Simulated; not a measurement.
# TiN (quartet): PBE, BLYP, r2SCAN, B97M-V, PBE0, B3LYP over vertical spin and charge gaps, def2-QZVPP

Aim: run TiN (quartet) with these functionals over vertical spin and charge gaps, and hold them against the top wave-function level at the same points.

The runs use an electronic-structure code, Gaussian basis; def2-QZVPP, all electrons in the functionals.

To be run: PBE, BLYP, r2SCAN, B97M-V, PBE0, B3LYP, at charge 0, quartet; charge 0, doublet; charge 0, sextet; charge 1, triplet; charge 1, quintet.

### Step 1. The geometry

The geometry is a PBE0/def2-TZVP stationary point (not a proven minimum).

2 atoms, charge 0, spin multiplicity 4.

Atoms are counted from 1 here; the program's logs count them from 0.

Bond lengths: Ti1–N2 1.646 Å.

No dispersion term is added; B97M-V holds VV10 nonlocal correlation. B3LYP takes the VWN-RPA correlation.

The geometry shown and the zero of energy belong to the point charge 0, quartet. The yardstick, UCCSD(T), and other wave-function levels (R restricted, U unrestricted, valence and pair active spaces) come from earlier runs.

### Step 2. PBE, charge 0, quartet

Contents of in.yaml:

```yaml
crystal:
  periodic: [false, false, false]
  atoms:
    - {symbol: Ti, position_ang: [0.000000, 0.000000, 0.000000]}
    - {symbol: N, position_ang: [0.000000, 0.000000, 1.646400]}
basis:
  gaussian: {orbitals: "def2-QZVPP.json"}
magnetization: {spin_polarized: true, initial_magnetization: 3}
hamiltonian: {xc: {name: PBE}}
output: {orbitals: {seedname: orbitals}}
```

Run with:

```
$ dft run in.yaml --threads 2 --pin off --events-out ev --progress --plain --max-ram 23808MiB --backend cuda --devices 0, --max-vram 18GiB
```

What it wrote, cut to the lines that bear on the results:

```text
Functional definition: PBE
  name "PBE"
  cite "Perdew, Burke & Ernzerhof, Phys. Rev. Lett. 77, 3865 (1996) doi:10.1103/PhysRevLett.77.3865"
  parent pbe
[...]
639 factors; their error is unknown
[...]
mean field -24594.49996530 eV, -903.8312029741 hartree, gradient 7.7e-6 eV, S^2 3.755843; 8 other end points of the search recorded, 0 dependent functions left out
reference -24594.50000943 eV, -903.8312045956 hartree; 16, 13 occupied and 134, 137 virtual orbitals, 639 factors
Total energy: -24594.50000943 eV, -903.8312045956 hartree
```

Run time: 42 s. Hardware: 1 × H100 (card shared with other runs) with 2 threads of AMD EPYC 7R13, shared host; peak host memory 0.83 GiB.

From the report: ⟨S²⟩ of the determinant 3.756 (pure quartet: 3.75).

### Step 3. PBE, charge 0, doublet

in.yaml, as its differences from that of step 2:

```diff
@@ -7,3 +7,3 @@
   gaussian: {orbitals: "def2-QZVPP.json"}
-magnetization: {spin_polarized: true, initial_magnetization: 3}
+magnetization: {spin_polarized: true, initial_magnetization: 1}
 hamiltonian: {xc: {name: PBE}}
```

Same command.

What it wrote, cut to the lines that bear on the results:

```text
Functional definition: PBE
  name "PBE"
  cite "Perdew, Burke & Ernzerhof, Phys. Rev. Lett. 77, 3865 (1996) doi:10.1103/PhysRevLett.77.3865"
  parent pbe
[...]
639 factors; their error is unknown
[...]
mean field -24596.06091038 eV, -903.8885666475 hartree, gradient 1.3e-5 eV, S^2 0.762416; 5 other end points of the search recorded, 0 dependent functions left out
reference -24596.06095467 eV, -903.8885682752 hartree; 15, 14 occupied and 135, 136 virtual orbitals, 639 factors
Total energy: -24596.06095467 eV, -903.8885682752 hartree
```

It took 19 s on 1 × H100 (card shared with other runs) with 2 threads of AMD EPYC 7R13, shared host; peak host memory 0.81 GiB.

From the report: ⟨S²⟩ of the determinant 0.762 (pure doublet: 0.75).

From charge 0, quartet: -36.0 kcal/mol.

### Step 4. PBE, charge 0, sextet

in.yaml, as its differences from that of step 3:

```diff
@@ -7,3 +7,3 @@
   gaussian: {orbitals: "def2-QZVPP.json"}
-magnetization: {spin_polarized: true, initial_magnetization: 1}
+magnetization: {spin_polarized: true, initial_magnetization: 5}
 hamiltonian: {xc: {name: PBE}}
```

Launched as before.

What it wrote, cut to the lines that bear on the results:

```text
Functional definition: PBE
  name "PBE"
  cite "Perdew, Burke & Ernzerhof, Phys. Rev. Lett. 77, 3865 (1996) doi:10.1103/PhysRevLett.77.3865"
  parent pbe
[...]
639 factors; their error is unknown
[...]
mean field -24591.21042780 eV, -903.7103147005 hartree, gradient 8.5e-6 eV, S^2 8.753117; 12 other end points of the search recorded, 0 dependent functions left out
reference -24591.21047519 eV, -903.7103164419 hartree; 17, 12 occupied and 133, 138 virtual orbitals, 639 factors
Total energy: -24591.21047519 eV, -903.7103164419 hartree
```

Wall time 6 s (1 × H100 (card shared with other runs) with 2 threads of AMD EPYC 7R13, shared host); peak host memory 0.82 GiB.

From the report: ⟨S²⟩ of the determinant 8.753 (pure sextet: 8.75).

From charge 0, quartet: +75.9 kcal/mol.

### Step 5. PBE, charge 1, triplet

in.yaml, as its differences from that of step 4:

```diff
@@ -7,3 +7,4 @@
   gaussian: {orbitals: "def2-QZVPP.json"}
-magnetization: {spin_polarized: true, initial_magnetization: 5}
+total_charge: 1
+magnetization: {spin_polarized: true, initial_magnetization: 2}
 hamiltonian: {xc: {name: PBE}}
```

The command is unchanged.

What it wrote, cut to the lines that bear on the results:

```text
Functional definition: PBE
  name "PBE"
  cite "Perdew, Burke & Ernzerhof, Phys. Rev. Lett. 77, 3865 (1996) doi:10.1103/PhysRevLett.77.3865"
  parent pbe
[...]
639 factors; their error is unknown
[...]
mean field -24587.69699923 eV, -903.5811985820 hartree, gradient 3.4e-6 eV, S^2 2.003547; 7 other end points of the search recorded, 0 dependent functions left out
reference -24587.69703608 eV, -903.5811999364 hartree; 15, 13 occupied and 135, 137 virtual orbitals, 639 factors
Total energy: -24587.69703608 eV, -903.5811999364 hartree
```

Run time: 9.5 s. Hardware: 1 × H100 (card shared with other runs) with 2 threads of AMD EPYC 7R13, shared host; peak host memory 0.81 GiB.

From the report: ⟨S²⟩ of the determinant 2.004 (pure triplet: 2.00).

From charge 0, quartet: +156.9 kcal/mol.

### Step 6. PBE, charge 1, quintet

in.yaml, as its differences from that of step 5:

```diff
@@ -8,3 +8,3 @@
 total_charge: 1
-magnetization: {spin_polarized: true, initial_magnetization: 2}
+magnetization: {spin_polarized: true, initial_magnetization: 4}
 hamiltonian: {xc: {name: PBE}}
```

Same command.

What it wrote, cut to the lines that bear on the results:

```text
Functional definition: PBE
  name "PBE"
  cite "Perdew, Burke & Ernzerhof, Phys. Rev. Lett. 77, 3865 (1996) doi:10.1103/PhysRevLett.77.3865"
  parent pbe
[...]
639 factors; their error is unknown
[...]
mean field -24584.81844937 eV, -903.4754138260 hartree, gradient 4.1e-6 eV, S^2 6.003008; 15 other end points of the search recorded, 0 dependent functions left out
reference -24584.81849367 eV, -903.4754154538 hartree; 16, 12 occupied and 134, 138 virtual orbitals, 639 factors
Total energy: -24584.81849367 eV, -903.4754154538 hartree
```

It took 15 s on 1 × H100 (card shared with other runs) with 2 threads of AMD EPYC 7R13, shared host; peak host memory 0.82 GiB.

From the report: ⟨S²⟩ of the determinant 6.003 (pure quintet: 6.00).

From charge 0, quartet: +223.3 kcal/mol.

### Step 7. BLYP, charge 0, quartet

Contents of in.yaml:

```yaml
crystal:
  periodic: [false, false, false]
  atoms:
    - {symbol: Ti, position_ang: [0.000000, 0.000000, 0.000000]}
    - {symbol: N, position_ang: [0.000000, 0.000000, 1.646400]}
basis:
  gaussian: {orbitals: "def2-QZVPP.json"}
magnetization: {spin_polarized: true, initial_magnetization: 3}
hamiltonian: {xc: {name: BLYP}}
```

The command is unchanged.

What it wrote, cut to the lines that bear on the results:

```text
Functional definition: BLYP
  name "BLYP"
  cite "Becke, Phys. Rev. A 38, 3098 (1988) doi:10.1103/PhysRevA.38.3098"
  cite "Lee, Yang & Parr, Phys. Rev. B 37, 785 (1988) doi:10.1103/PhysRevB.37.785"
[...]
639 factors; their error is unknown
[...]
mean field -24602.88445806 eV, -904.1393273996 hartree, gradient 4.5e-6 eV, S^2 3.753981; 11 other end points of the search recorded, 0 dependent functions left out
reference -24602.88470898 eV, -904.1393366208 hartree; 16, 13 occupied and 134, 137 virtual orbitals, 639 factors
Total energy: -24602.88470898 eV, -904.1393366208 hartree
```

Wall time 22 s (1 × H100 (card shared with other runs) with 2 threads of AMD EPYC 7R13, shared host); peak host memory 0.82 GiB.

From the report: ⟨S²⟩ of the determinant 3.754 (pure quartet: 3.75).

### Step 8. BLYP, charge 0, doublet

in.yaml, as its differences from that of step 7:

```diff
@@ -7,3 +7,3 @@
   gaussian: {orbitals: "def2-QZVPP.json"}
-magnetization: {spin_polarized: true, initial_magnetization: 3}
+magnetization: {spin_polarized: true, initial_magnetization: 1}
 hamiltonian: {xc: {name: BLYP}}
```

Same command.

What it wrote, cut to the lines that bear on the results:

```text
Functional definition: BLYP
  name "BLYP"
  cite "Becke, Phys. Rev. A 38, 3098 (1988) doi:10.1103/PhysRevA.38.3098"
  cite "Lee, Yang & Parr, Phys. Rev. B 37, 785 (1988) doi:10.1103/PhysRevB.37.785"
[...]
639 factors; their error is unknown
[...]
mean field -24604.43061422 eV, -904.1961475907 hartree, gradient 8.4e-6 eV, S^2 0.757316; 8 other end points of the search recorded, 0 dependent functions left out
reference -24604.43086166 eV, -904.1961566837 hartree; 15, 14 occupied and 135, 136 virtual orbitals, 639 factors
Total energy: -24604.43086166 eV, -904.1961566837 hartree
```

Wall time 11 s (1 × H100 (card shared with other runs) with 2 threads of AMD EPYC 7R13, shared host); peak host memory 0.82 GiB.

From the report: ⟨S²⟩ of the determinant 0.757 (pure doublet: 0.75).

From charge 0, quartet: -35.7 kcal/mol.

### Step 9. BLYP, charge 0, sextet

in.yaml, as its differences from that of step 8:

```diff
@@ -7,3 +7,3 @@
   gaussian: {orbitals: "def2-QZVPP.json"}
-magnetization: {spin_polarized: true, initial_magnetization: 1}
+magnetization: {spin_polarized: true, initial_magnetization: 5}
 hamiltonian: {xc: {name: BLYP}}
```

Launched as before.

What it wrote, cut to the lines that bear on the results:

```text
Functional definition: BLYP
  name "BLYP"
  cite "Becke, Phys. Rev. A 38, 3098 (1988) doi:10.1103/PhysRevA.38.3098"
  cite "Lee, Yang & Parr, Phys. Rev. B 37, 785 (1988) doi:10.1103/PhysRevB.37.785"
[...]
639 factors; their error is unknown
[...]
mean field -24599.47763125 eV, -904.0141288238 hartree, gradient 8.4e-6 eV, S^2 8.753131; 15 other end points of the search recorded, 0 dependent functions left out
reference -24599.47789131 eV, -904.0141383806 hartree; 17, 12 occupied and 133, 138 virtual orbitals, 639 factors
Total energy: -24599.47789131 eV, -904.0141383806 hartree
```

It took 9.5 s on 1 × H100 (card shared with other runs) with 2 threads of AMD EPYC 7R13, shared host; peak host memory 0.82 GiB.

From the report: ⟨S²⟩ of the determinant 8.753 (pure sextet: 8.75).

From charge 0, quartet: +78.6 kcal/mol.

### Step 10. BLYP, charge 1, triplet

in.yaml, as its differences from that of step 9:

```diff
@@ -7,3 +7,4 @@
   gaussian: {orbitals: "def2-QZVPP.json"}
-magnetization: {spin_polarized: true, initial_magnetization: 5}
+total_charge: 1
+magnetization: {spin_polarized: true, initial_magnetization: 2}
 hamiltonian: {xc: {name: BLYP}}
```

The command is unchanged.

What it wrote, cut to the lines that bear on the results:

```text
Functional definition: BLYP
  name "BLYP"
  cite "Becke, Phys. Rev. A 38, 3098 (1988) doi:10.1103/PhysRevA.38.3098"
  cite "Lee, Yang & Parr, Phys. Rev. B 37, 785 (1988) doi:10.1103/PhysRevB.37.785"
[...]
639 factors; their error is unknown
[...]
mean field -24596.13734070 eV, -903.8913754099 hartree, gradient 4.9e-6 eV, S^2 2.002935; 14 other end points of the search recorded, 0 dependent functions left out
reference -24596.13760276 eV, -903.8913850407 hartree; 15, 13 occupied and 135, 137 virtual orbitals, 639 factors
Total energy: -24596.13760276 eV, -903.8913850407 hartree
```

Wall time 6 s (1 × H100 (card shared with other runs) with 2 threads of AMD EPYC 7R13, shared host); peak host memory 0.81 GiB.

From the report: ⟨S²⟩ of the determinant 2.003 (pure triplet: 2.00).

From charge 0, quartet: +155.6 kcal/mol.

### Step 11. BLYP, charge 1, quintet

in.yaml, as its differences from that of step 10:

```diff
@@ -8,3 +8,3 @@
 total_charge: 1
-magnetization: {spin_polarized: true, initial_magnetization: 2}
+magnetization: {spin_polarized: true, initial_magnetization: 4}
 hamiltonian: {xc: {name: BLYP}}
```

The command is unchanged.

What it wrote, cut to the lines that bear on the results:

```text
Functional definition: BLYP
  name "BLYP"
  cite "Becke, Phys. Rev. A 38, 3098 (1988) doi:10.1103/PhysRevA.38.3098"
  cite "Lee, Yang & Parr, Phys. Rev. B 37, 785 (1988) doi:10.1103/PhysRevB.37.785"
[...]
639 factors; their error is unknown
[...]
mean field -24593.20824748 eV, -903.7837332197 hartree, gradient 4.3e-6 eV, S^2 6.003053; 6 other end points of the search recorded, 0 dependent functions left out
reference -24593.20850637 eV, -903.7837427338 hartree; 16, 12 occupied and 134, 138 virtual orbitals, 639 factors
Total energy: -24593.20850637 eV, -903.7837427338 hartree
```

Run time: 11 s. Hardware: 1 × H100 (card shared with other runs) with 2 threads of AMD EPYC 7R13, shared host; peak host memory 0.8 GiB.

From the report: ⟨S²⟩ of the determinant 6.003 (pure quintet: 6.00).

From charge 0, quartet: +223.1 kcal/mol.

### Step 12. r2SCAN, charge 0, quartet

Contents of in.yaml:

```yaml
crystal:
  periodic: [false, false, false]
  atoms:
    - {symbol: Ti, position_ang: [0.000000, 0.000000, 0.000000]}
    - {symbol: N, position_ang: [0.000000, 0.000000, 1.646400]}
basis:
  gaussian: {orbitals: "def2-QZVPP.json"}
magnetization: {spin_polarized: true, initial_magnetization: 3}
hamiltonian: {xc: {name: r2SCAN}}
```

Same command.

What it wrote, cut to the lines that bear on the results:

```text
Functional definition: r2SCAN
  name "r2SCAN"
  cite "Furness, Kaplan, Ning, Perdew & Sun, J. Phys. Chem. Lett. 11, 8208 (2020) doi:10.1021/acs.jpclett.0c02405"
  cite "Furness, Kaplan, Ning, Perdew & Sun, J. Phys. Chem. Lett. 11, 9248 (2020) doi:10.1021/acs.jpclett.0c03077"
  parent r2scan
[...]
639 factors; their error is unknown
[...]
mean field -24600.53564867 eV, -904.0530102467 hartree, gradient 4.9e-6 eV, S^2 3.761766; 6 other end points of the search recorded, 0 dependent functions left out
reference -24600.53567129 eV, -904.0530110778 hartree; 16, 13 occupied and 134, 137 virtual orbitals, 639 factors
Total energy: -24600.53567129 eV, -904.0530110778 hartree
```

Wall time 15 s (1 × H100 (card shared with other runs) with 2 threads of AMD EPYC 7R13, shared host); peak host memory 0.84 GiB.

From the report: ⟨S²⟩ of the determinant 3.762 (pure quartet: 3.75).

### Step 13. r2SCAN, charge 0, doublet

in.yaml, as its differences from that of step 12:

```diff
@@ -7,3 +7,3 @@
   gaussian: {orbitals: "def2-QZVPP.json"}
-magnetization: {spin_polarized: true, initial_magnetization: 3}
+magnetization: {spin_polarized: true, initial_magnetization: 1}
 hamiltonian: {xc: {name: r2SCAN}}
```

Launched as before.

What it wrote, cut to the lines that bear on the results:

```text
Functional definition: r2SCAN
  name "r2SCAN"
  cite "Furness, Kaplan, Ning, Perdew & Sun, J. Phys. Chem. Lett. 11, 8208 (2020) doi:10.1021/acs.jpclett.0c02405"
  cite "Furness, Kaplan, Ning, Perdew & Sun, J. Phys. Chem. Lett. 11, 9248 (2020) doi:10.1021/acs.jpclett.0c03077"
  parent r2scan
[...]
639 factors; their error is unknown
[...]
mean field -24601.64308060 eV, -904.0937076193 hartree, gradient 5.7e-5 eV, S^2 0.780399; 6 other end points of the search recorded, 0 dependent functions left out
reference -24601.64310613 eV, -904.0937085577 hartree; 15, 14 occupied and 135, 136 virtual orbitals, 639 factors
Total energy: -24601.64310613 eV, -904.0937085577 hartree
```

Run time: 6.5 s. Hardware: 1 × H100 (card shared with other runs) with 2 threads of AMD EPYC 7R13, shared host; peak host memory 0.83 GiB.

From the report: ⟨S²⟩ of the determinant 0.780 (pure doublet: 0.75).

From charge 0, quartet: -25.5 kcal/mol.

(Continued in part 2 of 3.)
